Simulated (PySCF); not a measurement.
**CAM-B3LYP/6-31G(d,p) (spherical functions) run of TiH2SClOF (SMILES [OH][Ti]([F])([SH])[Cl])**

What is the vertical ionisation energy of TiH2SClOF at CAM-B3LYP/6-31G** (spherical functions)? The job is set up through a Python script.

The calculation is run with PySCF 2.14.0.

## Step 1: The structure to begin with

TiH2SClOF: 7 atoms, total charge 0, spin state singlet. As SMILES, `[OH][Ti]([F])([SH])[Cl]`. The shape is that of a PBE0-D4/def2-TZVP optimisation. This is one conformer, not always the lowest.

Bond lengths: O1–Ti2 1.756 Å, Ti2–F3 1.744 Å, Ti2–S4 2.281 Å, Ti2–Cl5 2.196 Å, O1–H6 0.958 Å, S4–H7 1.346 Å. Angles: O1–Ti2–F3 113.0°, O1–Ti2–S4 107.8°, O1–Ti2–Cl5 109.8°, F3–Ti2–S4 107.4°, F3–Ti2–Cl5 108.7°, S4–Ti2–Cl5 110.2°, Ti2–O1–H6 145.0°, Ti2–S4–H7 91.3°.

## Step 2: A single-point energy at CAM-B3LYP/6-31G(d,p) (spherical functions)

The input, input.py:

```python
from pyscf import gto, dft

molecule = gto.Mole()
molecule.atom = '''
O       -1.058500      -0.829100      -0.478300
Ti       0.497900      -0.058400      -0.217800
F        1.790100      -1.202100       0.033700
S        0.337000       1.214500       1.668400
Cl       1.000900       1.203500      -1.943300
H       -1.502100      -1.655700      -0.670400
H       -1.004300       1.259100       1.562000
'''
molecule.verbose = 3
molecule.basis = '6-31g**'
molecule.max_memory = 1860
molecule.build()

ks = dft.RKS(molecule, xc='cam-b3lyp')
ks.grids.level = 4
ks.conv_tol = 1e-10
ks.kernel()
if not ks.converged:
    ks = ks.newton().run(ks.mo_coeff, ks.mo_occ)

energy = ks.e_tot
print(f'total energy: {energy:.8f} hartree')
```

The run is started by

```sh
OMP_NUM_THREADS=1 python input.py
```

Standard output:

```text
converged SCF energy = -1884.25534022488
total energy: -1884.25534022 hartree
```

Run time: 89 s. Hardware: 1 thread of Arm Neoverse V1, shared host; peak memory 0.58 GiB.

## Step 3: The doublet cation, same level

The input, run.py:

```python
from pyscf import gto, dft

molecule = gto.M(
    atom='''
O     -1.058500    -0.829100    -0.478300
Ti     0.497900    -0.058400    -0.217800
F      1.790100    -1.202100     0.033700
S      0.337000     1.214500     1.668400
Cl     1.000900     1.203500    -1.943300
H     -1.502100    -1.655700    -0.670400
H     -1.004300     1.259100     1.562000
''',
    charge=1,
    verbose=4,
    basis='6-31g**',
    spin=1,
    max_memory=1860,
)

mf = dft.UKS(molecule, xc='cam-b3lyp')
mf.grids.level = 4
mf.conv_tol = 1e-10
mf.kernel()
if not mf.converged:
    mf = mf.newton().run(mf.mo_coeff, mf.mo_occ)

etot = mf.e_tot
print(f'total energy: {etot:.8f} hartree')
```

The run is started by

```sh
OMP_NUM_THREADS=1 python run.py
```

Standard output:

```text
PySCF version 2.14.0

[INPUT] num. atoms = 7
[INPUT] num. electrons = 73
[INPUT] charge = 1
[INPUT] spin (= nelec alpha-beta = 2S) = 1
[INPUT] symmetry False subgroup None
[INPUT] Mole.unit = angstrom
[INPUT] Symbol           X                Y                Z      unit          X                Y                Z       unit  Magmom
[INPUT]  1 O     -1.058500000000  -0.829100000000  -0.478300000000 AA   -2.000275102852  -1.566771929877  -0.903856005379 Bohr   0.0
[INPUT]  2 Ti     0.497900000000  -0.058400000000  -0.217800000000 AA    0.940894637421  -0.110360005675  -0.411582349930 Bohr   0.0
[INPUT]  3 F      1.790100000000  -1.202100000000   0.033700000000 AA    3.382798735584  -2.271639774340   0.063683770398 Bohr   0.0
[INPUT]  4 S      0.337000000000   1.214500000000   1.668400000000 AA    0.636837703978   2.295072378284   3.152819066224 Bohr   0.0
[INPUT]  5 Cl     1.000900000000   1.203500000000  -1.943300000000 AA    1.891426878077   2.274285390914  -3.672304777867 Bohr   0.0
[INPUT]  6 H     -1.502100000000  -1.655700000000  -0.670400000000 AA   -2.838557611709  -3.128819544442  -1.266872393908 Bohr   0.0
[INPUT]  7 H     -1.004300000000   1.259100000000   1.562000000000 AA   -1.897851946901   2.379354163440   2.951752206571 Bohr   0.0

nuclear repulsion = 458.830957422641
number of shells = 46
number of NR pGTOs = 267
number of NR cGTOs = 108
basis = 6-31g**
ecp = {}

******** <class 'pyscf.dft.uks.UKS'> ********
method = UKS
initial guess = minao
damping factor = 0
level_shift factor = 0
DIIS = <class 'pyscf.scf.diis.CDIIS'>
diis_start_cycle = 1
diis_space = 8
diis_damp = 0
SCF conv_tol = 1e-10
SCF conv_tol_grad = None
SCF max_cycles = 50
direct_scf = True
direct_scf_tol = 1e-13
number electrons alpha = 37  beta = 36
XC library pyscf.dft.libxc version 7.0.0
    S. Lehtola, C. Steigemann, M. J.T. Oliveira, and M. A.L. Marques.,  SoftwareX 7, 1–5 (2018)
XC functionals = cam-b3lyp
    T. Yanai, D. P. Tew, and N. C. Handy.,  Chem. Phys. Lett. 393, 51 (2004)
radial grids:
    Treutler-Ahlrichs [JCP 102, 346 (1995); DOI:10.1063/1.469408] (M4) radial grids

becke partition: Becke, JCP 88, 2547 (1988); DOI:10.1063/1.454033
pruning grids: <function nwchem_prune>
grids dens level: 4
symmetrized grids: False
atomic radii adjust function: <function treutler_atomic_radii_adjust>
small_rho_cutoff = 0
Set gradient conv threshold to 1e-05
tot grids = 176624
init E= -1884.15779799115
[... the frontier-level lines of each cycle are left out ...]


cycle= 1 E= -1883.45544792629  delta_E= 0.702  |g|= 0.898  |ddm|=  1.9
cycle= 2 E= -1872.47612497892  delta_E=   11  |g|= 5.87  |ddm|= 2.84
cycle= 3 E= -1883.62785850279  delta_E= -11.2  |g|= 0.831  |ddm|= 2.03
cycle= 4 E= -1883.86615435256  delta_E= -0.238  |g|= 0.228  |ddm|= 0.415
cycle= 5 E= -1883.88092200265  delta_E= -0.0148  |g|= 0.115  |ddm|= 0.121
cycle= 6 E= -1883.88651468546  delta_E= -0.00559  |g|= 0.0222  |ddm|= 0.0787
cycle= 7 E= -1883.88677199622  delta_E= -0.000257  |g|= 0.00552  |ddm|= 0.0287
cycle= 8 E= -1883.88679842391  delta_E= -2.64e-05  |g|= 0.00266  |ddm|= 0.00843
cycle= 9 E= -1883.88680811665  delta_E= -9.69e-06  |g|= 0.00189  |ddm|= 0.00602
cycle= 10 E= -1883.88681405893  delta_E= -5.94e-06  |g|= 0.000825  |ddm|= 0.00446
cycle= 11 E= -1883.88681658799  delta_E= -2.53e-06  |g|= 0.000378  |ddm|= 0.0034
cycle= 12 E= -1883.88681774452  delta_E= -1.16e-06  |g|= 0.000247  |ddm|= 0.00251
cycle= 13 E= -1883.8868183586  delta_E= -6.14e-07  |g|= 0.000189  |ddm|= 0.00223
cycle= 14 E= -1883.88681856628  delta_E= -2.08e-07  |g|= 0.000118  |ddm|= 0.00137
cycle= 15 E= -1883.8868186287  delta_E= -6.24e-08  |g|= 6.06e-05  |ddm|= 0.000721
cycle= 16 E= -1883.88681864794  delta_E= -1.92e-08  |g|= 3.3e-05  |ddm|= 0.000406
cycle= 17 E= -1883.88681865393  delta_E= -5.99e-09  |g|= 1.69e-05  |ddm|= 0.000277
cycle= 18 E= -1883.88681865448  delta_E= -5.48e-10  |g|= 1.25e-05  |ddm|= 4.62e-05
cycle= 19 E= -1883.88681865482  delta_E= -3.44e-10  |g|= 8.46e-06  |ddm|= 5.29e-05
cycle= 20 E= -1883.88681865491  delta_E= -8.87e-11  |g|= 3.78e-06  |ddm|= 1.61e-05
Extra cycle  E= -1883.88681865492  delta_E= -1.09e-11  |g|= 6.07e-06  |ddm|= 1.03e-05
converged SCF energy = -1883.88681865492  <S^2> = 0.76034326  2S+1 = 2.0103167
total energy: -1883.88681865 hartree
```

It took 2.5 min on 1 thread of Arm Neoverse V1, shared host; peak memory 0.59 GiB.

## Step 4: Results

At CAM-B3LYP/6-31G** (spherical functions):

```
                                          quantity           value
                   singlet TiH2SClOF: total energy  -1884.25534 Eh
                  singlet TiH2SClOF: dipole moment          3.73 D
                    singlet TiH2SClOF: HOMO energy        -9.15 eV
                    singlet TiH2SClOF: LUMO energy        -1.69 eV
                  singlet TiH2SClOF: HOMO–LUMO gap         7.46 eV
                      doublet cation: total energy  -1883.88682 Eh
doublet cation: HOMO energy (highest over α and β)       -15.63 eV
 doublet cation: LUMO energy (lowest over α and β)       -10.96 eV
                              doublet cation: ⟨S²⟩           0.760
vertical ionisation energy (to the doublet cation)       10.028 eV
```

What this shows: The vertical ionisation energy comes to 10.03 eV (968 kJ/mol). −ε(HOMO) before ionisation, 9.15 eV, is 0.88 eV below this ionisation energy. Mulliken charges (doublet cation) run from -0.59 on O1 to +1.06 on Ti2; they depend strongly on the basis.
